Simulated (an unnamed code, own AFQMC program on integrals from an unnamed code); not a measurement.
# WSi (triplet): quantum Monte Carlo beside coupled cluster, def2-SVP, part 2 of 2

unnamed code, Gaussian basis, and an in-house AFQMC program on its integrals; all values are calculated; def2-SVP, frozen cores.

## (12) CCSD(T) on ROHF

Contents of in.yaml:

```yaml
crystal:
  periodic: [false, false, false]
  atoms:
    - {symbol: W, position_ang: [0.000000, 0.000000, 0.000000]}
    - {symbol: Si, position_ang: [0.000000, 0.000000, 2.160414]}
basis:
  gaussian: {orbitals: def2-SVP}
magnetization: {spin_polarized: false, initial_magnetization: 2}
correlation: {method: ccsd_t, electrons: outside_noble_gas, hamiltonian_folder: ham}
```

Launch:

```
$ dft run in.yaml --threads 1 --pin off --events-out ev --progress --plain --max-ram 24576MiB --backend cuda --devices 0, --max-vram 18GiB
```

What it wrote, shortened:

```text
Functional definition: HF
  name "HF"
  cite "Fock, Z. Phys. 61, 126 (1930) doi:10.1007/BF01340294"
  parent pbe
[...]
483 factors; integrals over basis functions are off by at most 7.1e-4 eV
[...]
mean field -9660.83161436 eV, -355.0290134809 hartree, gradient 9.6e-6 eV, S^2 2.000000; 32 other end points of the search recorded, 0 dependent functions left out
[...]
determinant -9660.83161436 eV, -355.0290134809 hartree, with singles and doubles -9667.68283452 eV, -355.2807911779 hartree
determinant -9660.33009677 eV, -355.0105830495 hartree, with singles and doubles -9666.94936389 eV, -355.2538366294 hartree
determinant -9660.32917179 eV, -355.0105490570 hartree, with singles and doubles -9666.94118915 eV, -355.2535362132 hartree
determinant -9660.00176498 eV, -354.9985170788 hartree, with singles and doubles -9666.96525947 eV, -355.2544207811 hartree
[...]
determinant -9657.80593349 eV, -354.9178217599 hartree, with singles and doubles -9663.69853606 eV, -355.1343709101 hartree
determinant -9657.66590977 eV, -354.9126759831 hartree, with singles and doubles -9664.70653151 eV, -355.1714140596 hartree
determinant -9657.46887607 eV, -354.9054351279 hartree, with singles and doubles -9664.18201242 eV, -355.1521383386 hartree
unrestricted determinant -9662.44410692 eV, -355.0882714894 hartree, S^2 4.4090
9 core orbitals not correlated: weight in the atoms' cores, before any rotation towards them, 0.998 or more for the frozen orbitals, at most 0.001 for the correlated occupied ones
reference -9660.83161436 eV, -355.0290134809 hartree; 6, 4 occupied and 35, 37 virtual orbitals, 483 factors
second order -6.96531636 eV of doubles, -0.02729192 eV of singles
cycle   1  -6.84981561 eV  change    1.4e-3 eV  update   4.4e-3
[...]
cycle  12  -6.85475851 eV  change    1.2e-5 eV  update   1.1e-5
perturbative correction -0.48018554 eV, -0.0176464931 hartree
Total energy: -9668.16655841 eV, -355.2985677030 hartree
```

Run time: 24 s. Hardware: 1 × NVIDIA H100 80GB HBM3 with 1 thread of AMD EPYC 7R13 (Zen 3), shared host.

From the report: correlation -7.3349 eV; T1 0.049; largest double amplitude 0.08.

This run also writes the integrals to the folder ham.

## (13) CCSDT(Q) on ROHF

Edit in.yaml of step 12 so:

```diff
@@ -8,2 +8,2 @@
 magnetization: {spin_polarized: false, initial_magnetization: 2}
-correlation: {method: ccsd_t, electrons: outside_noble_gas, hamiltonian_folder: ham}
+correlation: {method: ccsdt_q, electrons: outside_noble_gas}
```

Same command.

What it wrote, shortened:

```text
Functional definition: HF
  name "HF"
  cite "Fock, Z. Phys. 61, 126 (1930) doi:10.1007/BF01340294"
  parent pbe
[...]
829 factors; integrals over basis functions are off by at most 1.9e-7 eV
[...]
mean field -9660.83164013 eV, -355.0290144281 hartree, gradient 9.6e-6 eV, S^2 2.000000; 32 other end points of the search recorded, 0 dependent functions left out
[...]
determinant -9660.83164013 eV, -355.0290144281 hartree, with singles and doubles -9667.68284750 eV, -355.2807916549 hartree
determinant -9660.33012366 eV, -355.0105840375 hartree, with singles and doubles -9666.94938124 eV, -355.2538372670 hartree
determinant -9660.32920082 eV, -355.0105501237 hartree, with singles and doubles -9666.94122164 eV, -355.2535374071 hartree
determinant -9660.00179045 eV, -354.9985180146 hartree, with singles and doubles -9666.96526970 eV, -355.2544211571 hartree
[...]
determinant -9657.84962045 eV, -354.9194272258 hartree, with singles and doubles -9663.90767314 eV, -355.1420565560 hartree
determinant -9657.80595610 eV, -354.9178225905 hartree, with singles and doubles -9663.69853757 eV, -355.1343709657 hartree
determinant -9657.46890956 eV, -354.9054363588 hartree, with singles and doubles -9664.18203221 eV, -355.1521390658 hartree
unrestricted determinant -9662.44412493 eV, -355.0882721513 hartree, S^2 4.4090
9 core orbitals not correlated: weight in the atoms' cores, before any rotation towards them, 0.998 or more for the frozen orbitals, at most 0.001 for the correlated occupied ones
reference -9660.83164013 eV, -355.0290144281 hartree; 6, 4 occupied and 35, 37 virtual orbitals, 829 factors
second order -6.96532846 eV of doubles, -0.02729190 eV of singles
cycle   1  -6.22675311 eV  change    7.7e-1 eV  update   1.9e-1
[...]
cycle  28  -7.34162427 eV  change   -8.2e-7 eV  update   7.2e-7
perturbative correction -0.09797016 eV, -0.0036003370 hartree
Total energy: -9668.27123457 eV, -355.3024144808 hartree
```

It took 24 s on 1 × NVIDIA H100 80GB HBM3 with 1 thread of AMD EPYC 7R13 (Zen 3), shared host.

From the report: correlation -7.4396 eV; T1 0.047; largest double amplitude 0.11.

## (14) Phaseless AFQMC, CISD trial on ROHF

It reads the integrals that the CCSD(T) run on this determinant wrote.

Launch:

```
$ afqmc ham --method phaseless --trial cisd --walkers 4000 --populations 20 --least-time 60 --time-step 0.005 --steps-per-block 50 --equilibration-blocks 40 --max-blocks 4000 --target-error 0.00019 --factor-cut 1e-05 --start spin_pure --seed 4032 --release-times 0.24,0.6,1.2,2,3,4.2 --release-step 0.04 --release-every 3 --taylor-order 6
```

What it wrote:

```text
orbitals 41  electrons 6 4  factors 331 of 483
reference energy -355.02901348 Eh
CCSD correlation -0.25190797 Eh in 18 cycles, weight of the determinant in the CISD state 0.7881
energy of the start -355.280920 Eh
 block  time / (1/Eh)  mean weight  energy / Eh
     1     0.250  1.0000  -355.276157
     2     0.500  0.9999  -355.277766
     3     0.750  0.9999  -355.281039
     4     1.000  1.0000  -355.283997
     5     1.250  0.9999  -355.287639
     6     1.500  1.0002  -355.290144
     7     1.750  0.9999  -355.290000
     8     2.000  0.9999  -355.290580
     9     2.250  1.0002  -355.291865
    10     2.500  0.9999  -355.294031
    11     2.750  1.0001  -355.294175
    16     4.000  1.0001  -355.295889
    21     5.250  0.9998  -355.298896
    26     6.500  1.0002  -355.299028
    31     7.750  1.0000  -355.297365
    36     9.000  1.0000  -355.299351
    41    10.250  1.0001  -355.301418
    46    11.500  1.0002  -355.299808
    51    12.750  0.9999  -355.299307
    56    14.000  1.0000  -355.298825
    61    15.250  1.0002  -355.302323
    66    16.500  1.0002  -355.301138
    71    17.750  0.9998  -355.297929
    76    19.000  0.9996  -355.298556
    81    20.250  1.0000  -355.298032
    86    21.500  0.9998  -355.296783
    91    22.750  0.9998  -355.297623
    96    24.000  1.0000  -355.295660
   101    25.250  1.0001  -355.297905
   106    26.500  1.0002  -355.297786
   111    27.750  1.0000  -355.298656
   116    29.000  0.9998  -355.298059
   121    30.250  0.9997  -355.298075
   126    31.500  1.0000  -355.296879
   131    32.750  0.9998  -355.295681
   136    34.000  0.9996  -355.296281
   141    35.250  1.0000  -355.296268
   146    36.500  0.9998  -355.293816
   151    37.750  0.9997  -355.296655
   156    39.000  0.9999  -355.295955
   161    40.250  1.0001  -355.297669
   166    41.500  1.0004  -355.297282
   171    42.750  1.0002  -355.295844
   176    44.000  0.9998  -355.296750
   181    45.250  1.0000  -355.296285
   186    46.500  1.0000  -355.297827
   191    47.750  1.0000  -355.297363
   196    49.000  0.9999  -355.296384
   201    50.250  0.9999  -355.299166
   206    51.500  1.0001  -355.299506
   211    52.750  1.0001  -355.298048
   216    54.000  0.9998  -355.298408
   221    55.250  0.9998  -355.294886
   226    56.500  0.9998  -355.295491
   231    57.750  1.0002  -355.295539
   236    59.000  1.0001  -355.300244
error from the spread of 20 populations
released: time / (1/Eh)  energy / Eh  error  mean overlap
  0.24  -355.298192  0.000292  0.9997
  0.60  -355.299298  0.000288  0.9988
  1.20  -355.300444  0.000216  1.0008
  2.00  -355.301008  0.000215  1.0061
  3.00  -355.301486  0.000392  1.0030
  4.20  -356.105803  0.802890  1.0043
energy -355.297537 +/- 0.000275 Eh
```

Energy -9668.1385 ± 0.0075 eV. Caveats: constraint bias not in the error.

## (15) AFQMC on the ladder

On the UHF determinant, counted from CCSDT(Q) (a yardstick, not exact):

| level | energy (eV) | from CCSDT(Q) (meV) | statistical error (meV) |
| --- | --- | --- | --- |
| HF | -9662.0544 | +6248.9 |  |
| MP2 | -9666.4712 | +1832.2 |  |
| CCSD | -9667.7561 | +547.3 |  |
| CCSD(T) | -9668.1308 | +172.5 |  |
| CCSDT(Q) | -9668.3034 | 0.0 |  |
| Phaseless AFQMC, CISD trial, step 0.005, 4000 walkers | -9668.2116 | +91.8 | 5.4 |

On the ROHF determinant, counted from CCSDT(Q) (a yardstick, not exact):

| level | energy (eV) | from CCSDT(Q) (meV) | statistical error (meV) |
| --- | --- | --- | --- |
| HF | -9660.8316 | +7439.6 |  |
| MP2 | -9667.8242 | +447.0 |  |
| CCSD | -9667.6864 | +584.9 |  |
| CCSD(T) | -9668.1666 | +104.7 |  |
| CCSDT(Q) | -9668.2712 | 0.0 |  |
| Phaseless AFQMC, CISD trial, step 0.005, 4000 walkers | -9668.1385 | +132.7 | 7.5 |

The functionals' totals stand on their own zeros and serve differences with other points: PBE -9692.549 eV; r2SCAN -9695.531 eV; PBE0 -9691.629 eV; B3LYP -9696.478 eV; wB97M-V -9691.943 eV; B2PLYP -9686.270 eV.

## (16) Outcome

The summary covers parts 1 to 2.

| quantity | value |
| --- | --- |
| CCSD(T) on UHF from CCSDT(Q) | +172.5 meV |
| Phaseless AFQMC, CISD trial on UHF from CCSDT(Q) | +91.8 ± 5.4 meV |
| CCSD(T) on ROHF from CCSDT(Q) | +104.7 meV |
| Phaseless AFQMC, CISD trial on ROHF from CCSDT(Q) | +132.7 ± 7.5 meV |

On UHF the phaseless walk with the CISD trial lies +91.8 meV from CCSDT(Q), 17 times its error bar. On ROHF the phaseless walk with the CISD trial lies +132.7 meV from CCSDT(Q), 18 times its error bar. Error bars are statistical and leave out the constraint, the time step and what remains of the start. W carries a core potential, and spin-orbit coupling is left out.
